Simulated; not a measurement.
**CH₅BrGe: one molecule under many settings**

Aim: run CH₅BrGe under a spread of inputs, and see what each costs and gives.

Computed with an electronic-structure code, Gaussian basis. Level: the settings change from run to run.

**1. The relaxed structure**

The structure was relaxed beforehand with PBE0-D4 in a triple-zeta def2 set.

SMILES `[CH3][GeH2][Br]`, 8 atoms, charge 0, spin multiplicity 1.

Atoms are counted from 1 here; the program's logs count them from 0.

Bond lengths: C1–Ge2 1.941 Å, C1–H4 1.090 Å, C1–H5 1.090 Å, C1–H6 1.092 Å, Ge2–Br3 2.320 Å, Ge2–H7 1.536 Å, Ge2–H8 1.536 Å. Angles: Ge2–C1–H4 109.8°, Ge2–C1–H5 109.8°, Ge2–C1–H6 109.8°, H4–C1–H5 109.1°, H4–C1–H6 109.1°, H5–C1–H6 109.1°, C1–Ge2–Br3 107.7°, C1–Ge2–H7 112.7°, C1–Ge2–H8 112.7°, Br3–Ge2–H7 106.2°, Br3–Ge2–H8 106.2°, H7–Ge2–H8 110.8°.

Coordinates:

```mol
CH5BrGe
  3D, bonds by distance, orders not assigned

  8  7  0  0  0  0  0  0  0  0999 V2000
   -0.6186    0.7894   -0.3587 C   0  0
    0.4465   -0.7626    0.1152 Ge  0  0
    1.6668   -0.2290    2.0144 Br  0  0
    0.0342    1.6389   -0.5586 H   0  0
   -1.2903    1.0415    0.4616 H   0  0
   -1.2092    0.5743   -1.2514 H   0  0
    1.4748   -1.1290   -0.9649 H   0  0
   -0.4120   -1.9805    0.4867 H   0  0
  1  2  8  0
  2  3  8  0
  1  4  8  0
  1  5  8  0
  1  6  8  0
  2  7  8  0
  2  8  8  0
M  END
```

**2. B2GP-PLYP/cc-pVTZ**

Options: density fitting with cc-pVTZ-jkfit, high accuracy.

in.yaml

```yaml
crystal:
  periodic: [false, false, false]
  atoms:
    - {symbol: C, position_ang: [-0.618556, 0.789362, -0.358726]}
    - {symbol: Ge, position_ang: [0.446502, -0.762611, 0.115246]}
    - {symbol: Br, position_ang: [1.666829, -0.228992, 2.014374]}
    - {symbol: H, position_ang: [0.034178, 1.638901, -0.558645]}
    - {symbol: H, position_ang: [-1.290284, 1.041535, 0.461600]}
    - {symbol: H, position_ang: [-1.209218, 0.574283, -1.251441]}
    - {symbol: H, position_ang: [1.474777, -1.128974, -0.964924]}
    - {symbol: H, position_ang: [-0.412028, -1.980505, 0.486717]}
basis:
  gaussian: {orbitals: cc-pVTZ, fitting: {mean_field: cc-pVTZ-jkfit}}
hamiltonian: {xc: {name: B2GP-PLYP}}
accuracy: high
output: {forces: true}
```

Command:

```console
$ dft run in.yaml --threads 4 --pin off --events-out ev --progress --plain --max-ram 10444MiB
```

Log, cut to the lines that bear on the results:

```text
Functional definition: B2GP-PLYP
  name "B2GP-PLYP"
  cite "Karton, Tarnopolsky, Lamère, Schatz & Martin, J. Phys. Chem. A 112, 12868 (2008) doi:10.1021/jp801805p"
  cite "Becke, Phys. Rev. A 38, 3098 (1988) doi:10.1103/PhysRevA.38.3098"
  cite "Lee, Yang & Parr, Phys. Rev. B 37, 785 (1988) doi:10.1103/PhysRevB.37.785"
[...]
643 factors; integrals over basis functions are off by at most 7.1e-1 eV
[...]
mean field -127650.03982905 eV, -4691.0524394130 hartree, gradient 5.2e-8 eV, S^2 0.000000; 0 other end points of the search recorded, 0 dependent functions left out
19 core orbitals not correlated: weight in the atoms' cores, before any rotation towards them, 1.000 or more for the frozen orbitals, at most 0.000 for the correlated occupied ones
reference -127650.03984868 eV, -4691.0524401344 hartree; 20, 20 occupied and 147, 147 virtual orbitals, 643 factors
second order -19.04844813 eV of doubles, -0.00000000 eV of singles
[...]
Total energy: -127656.89729001 eV, -4691.3044464551 hartree
Atom 0 at    -0.618556     0.789362    -0.358726 Å, force    -0.059997     0.069917    -0.036938 eV/Å
Atom 1 at     0.446502    -0.762611     0.115246 Å, force     0.007390    -0.167508    -0.088847 eV/Å
Atom 2 at     1.666829    -0.228992     2.014374 Å, force     0.013190     0.001453     0.017981 eV/Å
Atom 3 at     0.034178     1.638901    -0.558645 Å, force    -0.100146    -0.117976     0.028033 eV/Å
Atom 4 at    -1.290284     1.041535     0.461600 Å, force     0.094500    -0.030191    -0.122001 eV/Å
Atom 5 at    -1.209218     0.574283    -1.251441 Å, force     0.079162     0.041556     0.127018 eV/Å
Atom 6 at     1.474777    -1.128974    -0.964924 Å, force    -0.144074     0.044030     0.135076 eV/Å
Atom 7 at    -0.412028    -1.980505     0.486717 Å, force     0.109975     0.158718    -0.060323 eV/Å
Dipole moment:    -0.323426     0.033794    -0.400540 e Å
```

It took 16 s on 4 threads of Arm Neoverse V2, shared host; peak memory 0.54 GiB.

Largest force 0.202 eV/Å, dipole 2.48 D.

**3. wB97X-V/6-31G**

Options: coordinates scaled by 1.12, a grid of angular degree 23, high accuracy.

in.yaml

```yaml
crystal:
  periodic: [false, false, false]
  atoms:
    - {symbol: C, position_ang: [-0.692783, 0.884086, -0.401773]}
    - {symbol: Ge, position_ang: [0.500082, -0.854125, 0.129075]}
    - {symbol: Br, position_ang: [1.866848, -0.256471, 2.256098]}
    - {symbol: H, position_ang: [0.038280, 1.835569, -0.625683]}
    - {symbol: H, position_ang: [-1.445118, 1.166519, 0.516993]}
    - {symbol: H, position_ang: [-1.354324, 0.643197, -1.401614]}
    - {symbol: H, position_ang: [1.651750, -1.264451, -1.080715]}
    - {symbol: H, position_ang: [-0.461471, -2.218166, 0.545123]}
basis:
  gaussian: {orbitals: 6-31G, final_grid: {core_spheres: 8, valence_spheres: 7, degree: 23}}
hamiltonian: {xc: {name: wB97X-V}}
accuracy: high
output: {forces: true}
```

Launched as before.

Log, cut to the lines that bear on the results:

```text
Functional definition: wB97X-V
  name "wB97X-V"
  cite "Mardirossian & Head-Gordon, Phys. Chem. Chem. Phys. 16, 9904 (2014) doi:10.1039/C3CP54374A"
  cite "Becke, J. Chem. Phys. 107, 8554 (1997) doi:10.1063/1.475007"
  cite "Vydrov & Van Voorhis, J. Chem. Phys. 133, 244103 (2010) doi:10.1063/1.3521275"
[...]
      + integral(e_c_pw_opposite_spin*poly(b97_u_opposite, cos0, cos1)) + vv10(b, c)
1483 factors; integrals over basis functions are off by at most 4.7e-8 eV
325 factors; integrals over basis functions are off by at most 2.6e-9 eV
[...]
mean field -127650.63930279 eV, -4691.0744696666 hartree, gradient 2.4e-8 eV, S^2 0.000000; 0 other end points of the search recorded, 0 dependent functions left out
[...]
reference -127650.63930261 eV, -4691.0744696598 hartree; 39, 39 occupied and 38, 38 virtual orbitals, 1483 factors
Total energy: -127650.63930261 eV, -4691.0744696598 hartree
Atom 0 at    -0.692783     0.884086    -0.401773 Å, force    -0.356544     0.629055    -0.094341 eV/Å
Atom 1 at     0.500082    -0.854125     0.129075 Å, force    -0.399846     0.308805    -0.338777 eV/Å
Atom 2 at     1.866848    -0.256471     2.256098 Å, force    -0.966701    -0.406025    -1.494626 eV/Å
Atom 3 at     0.038280     1.835569    -0.625683 Å, force    -1.844026    -2.523464     0.606828 eV/Å
Atom 4 at    -1.445118     1.166519     0.516993 Å, force     1.995653    -0.791633    -2.350993 eV/Å
Atom 5 at    -1.354324     0.643197    -1.401614 Å, force     1.747019     0.522048     2.573590 eV/Å
Atom 6 at     1.651750    -1.264451    -1.080715 Å, force    -1.411012     0.533408     1.567198 eV/Å
Atom 7 at    -0.461471    -2.218166     0.545123 Å, force     1.235457     1.727806    -0.468878 eV/Å
Dipole moment:    -0.518502    -0.017937    -0.684425 e Å
```

It took 15 s on 4 threads of Arm Neoverse V2, shared host; peak memory 0.29 GiB.

Largest force 3.184 eV/Å, dipole 4.13 D.

**4. B3LYP5/pcseg-2**

Set apart from the defaults: multiplicity 3, coordinates scaled by 1.25, high accuracy.

in.yaml

```yaml
crystal:
  periodic: [false, false, false]
  atoms:
    - {symbol: C, position_ang: [-0.773196, 0.986703, -0.448408]}
    - {symbol: Ge, position_ang: [0.558127, -0.953264, 0.144057]}
    - {symbol: Br, position_ang: [2.083536, -0.286240, 2.517967]}
    - {symbol: H, position_ang: [0.042723, 2.048627, -0.698307]}
    - {symbol: H, position_ang: [-1.612855, 1.301919, 0.577001]}
    - {symbol: H, position_ang: [-1.511523, 0.717853, -1.564301]}
    - {symbol: H, position_ang: [1.843471, -1.411217, -1.206155]}
    - {symbol: H, position_ang: [-0.515035, -2.475632, 0.608396]}
basis:
  gaussian: {orbitals: pcseg-2}
magnetization: {spin_polarized: true, initial_magnetization: 2}
hamiltonian: {xc: {name: B3LYP5}}
accuracy: high
output: {forces: true}
```

The command is unchanged.

Log, cut to the lines that bear on the results:

```text
Functional definition: B3LYP5
  name "B3LYP5"
  cite "Stephens, Devlin, Chabalowski & Frisch, J. Phys. Chem. 98, 11623 (1994) doi:10.1021/j100096a001"
  cite "Becke, Phys. Rev. A 38, 3098 (1988) doi:10.1103/PhysRevA.38.3098"
  cite "Lee, Yang & Parr, Phys. Rev. B 37, 785 (1988) doi:10.1103/PhysRevB.37.785"
  cite "Vosko, Wilk & Nusair, Can. J. Phys. 58, 1200 (1980) doi:10.1139/p80-159"
[...]
3104 factors; integrals over basis functions are off by at most 2.0e-8 eV
[...]
mean field -127673.22275825 eV, -4691.9043963471 hartree, gradient 2.6e-8 eV, S^2 2.021125; 8 other end points of the search recorded, 0 dependent functions left out
[...]
reference -127673.22280423 eV, -4691.9043980367 hartree; 40, 38 occupied and 146, 148 virtual orbitals, 3104 factors
Total energy: -127673.22280423 eV, -4691.9043980367 hartree
Atom 0 at    -0.773196     0.986703    -0.448408 Å, force    -2.245241     3.022234    -1.145480 eV/Å
Atom 1 at     0.558127    -0.953264     0.144057 Å, force     0.228587    -0.979516    -0.277562 eV/Å
Atom 2 at     2.083536    -0.286240     2.517967 Å, force    -0.052918    -0.027936    -0.085176 eV/Å
Atom 3 at     0.042723     2.048627    -0.698307 Å, force    -2.536036    -3.567487     0.840748 eV/Å
Atom 4 at    -1.612855     1.301919     0.577001 Å, force     2.798669    -1.161457    -3.268674 eV/Å
Atom 5 at    -1.511523     0.717853    -1.564301 Å, force     2.390494     0.782146     3.561256 eV/Å
Atom 6 at     1.843471    -1.411217    -1.206155 Å, force    -1.456475     0.440372     1.083518 eV/Å
Atom 7 at    -0.515035    -2.475632     0.608396 Å, force     0.872920     1.491644    -0.708630 eV/Å
Dipole moment:    -0.266738     0.236844    -0.207758 e Å
```

Run time: 45 s. Hardware: 4 threads of Arm Neoverse V2, shared host; peak memory 1.3 GiB.

Largest force 4.457 eV/Å, dipole 1.98 D, ⟨S²⟩ 2.021.

**5. r2SCAN/aug-cc-pVDZ**

Set apart from the defaults: coordinates scaled by 1.25, high accuracy.

in.yaml, as its differences from that of step 4:

```diff
@@ -12,5 +12,4 @@
 basis:
-  gaussian: {orbitals: pcseg-2}
-magnetization: {spin_polarized: true, initial_magnetization: 2}
-hamiltonian: {xc: {name: B3LYP5}}
+  gaussian: {orbitals: aug-cc-pVDZ}
+hamiltonian: {xc: {name: r2SCAN}}
 accuracy: high
```

The command is unchanged.

Log, cut to the lines that bear on the results:

```text
Functional definition: r2SCAN
  name "r2SCAN"
  cite "Furness, Kaplan, Ning, Perdew & Sun, J. Phys. Chem. Lett. 11, 8208 (2020) doi:10.1021/acs.jpclett.0c02405"
  cite "Furness, Kaplan, Ning, Perdew & Sun, J. Phys. Chem. Lett. 11, 9248 (2020) doi:10.1021/acs.jpclett.0c03077"
  parent r2scan
[...]
2845 factors; integrals over basis functions are off by at most 4.5e-9 eV
[...]
mean field -127675.77566039 eV, -4691.9982137703 hartree, gradient 3.6e-8 eV, S^2 0.000000; 0 other end points of the search recorded, 0 dependent functions left out
[...]
reference -127675.77566291 eV, -4691.9982138630 hartree; 39, 39 occupied and 101, 101 virtual orbitals, 2845 factors
Total energy: -127675.77566291 eV, -4691.9982138630 hartree
Atom 0 at    -0.773196     0.986703    -0.448408 Å, force    -1.026985     1.650867    -0.366385 eV/Å
Atom 1 at     0.558127    -0.953264     0.144057 Å, force    -0.142945    -0.033154    -0.205419 eV/Å
Atom 2 at     2.083536    -0.286240     2.517967 Å, force    -1.264246    -0.543291    -1.961871 eV/Å
Atom 3 at     0.042723     2.048627    -0.698307 Å, force    -2.532100    -3.521924     0.842488 eV/Å
Atom 4 at    -1.612855     1.301919     0.577001 Å, force     2.776827    -1.127447    -3.247074 eV/Å
Atom 5 at    -1.511523     0.717853    -1.564301 Å, force     2.421939     0.695139     3.551103 eV/Å
Atom 6 at     1.843471    -1.411217    -1.206155 Å, force    -1.816018     0.672773     2.001316 eV/Å
Atom 7 at    -0.515035    -2.475632     0.608396 Å, force     1.583528     2.207037    -0.614159 eV/Å
Dipole moment:    -0.544169     0.014978    -0.698487 e Å
```

It took 13 s on 4 threads of Arm Neoverse V2, shared host; peak memory 0.58 GiB.

Largest force 4.419 eV/Å, dipole 4.25 D.

**6. HSE06/cc-pVDZ**

Options: unrestricted orbitals, coordinates scaled by 0.92.

in.yaml

```yaml
crystal:
  periodic: [false, false, false]
  atoms:
    - {symbol: C, position_ang: [-0.569072, 0.726213, -0.330028]}
    - {symbol: Ge, position_ang: [0.410782, -0.701602, 0.106026]}
    - {symbol: Br, position_ang: [1.533482, -0.210672, 1.853224]}
    - {symbol: H, position_ang: [0.031444, 1.507789, -0.513954]}
    - {symbol: H, position_ang: [-1.187061, 0.958212, 0.424672]}
    - {symbol: H, position_ang: [-1.112481, 0.528340, -1.151326]}
    - {symbol: H, position_ang: [1.356795, -1.038656, -0.887730]}
    - {symbol: H, position_ang: [-0.379066, -1.822065, 0.447780]}
basis:
  gaussian: {orbitals: cc-pVDZ}
magnetization: {spin_polarized: true, initial_magnetization: 0}
hamiltonian: {xc: {name: HSE06}}
```

Same command.

Log, cut to the lines that bear on the results:

```text
Functional definition: HSE06
  name "HSE06"
  cite "Heyd, Scuseria & Ernzerhof, J. Chem. Phys. 118, 8207 (2003) doi:10.1063/1.1564060"
  cite "Krukau, Vydrov, Izmaylov & Scuseria, J. Chem. Phys. 125, 224106 (2006) doi:10.1063/1.2404663"
  cite "Heyd & Scuseria, J. Chem. Phys. 120, 7274 (2004) doi:10.1063/1.1668634"
  cite "Ernzerhof & Perdew, J. Chem. Phys. 109, 3313 (1998) doi:10.1063/1.476928"
  cite "Perdew, Burke & Ernzerhof, Phys. Rev. Lett. 77, 3865 (1996) doi:10.1103/PhysRevLett.77.3865"
  parent pbe
[...]
  # The whole range is PBE's own exchange, as in plane waves. The composition of these papers is wPBEh.
[...]
987 factors; integrals over basis functions are off by at most 8.0e-4 eV
76 factors; integrals over basis functions are off by at most 4.0e-7 eV
[...]
mean field -127664.68715946 eV, -4691.5907188770 hartree, gradient 2.0e-5 eV, S^2 0.000000; 0 other end points of the search recorded, 0 dependent functions left out
reference -127664.68719228 eV, -4691.5907200833 hartree; 39, 39 occupied and 54, 54 virtual orbitals, 987 factors
Total energy: -127664.68719228 eV, -4691.5907200833 hartree
```

It took 2.1 s on 4 threads of Arm Neoverse V2, shared host; peak memory 0.34 GiB.

⟨S²⟩ 0.000.

(Continued in part 2 of 2.)
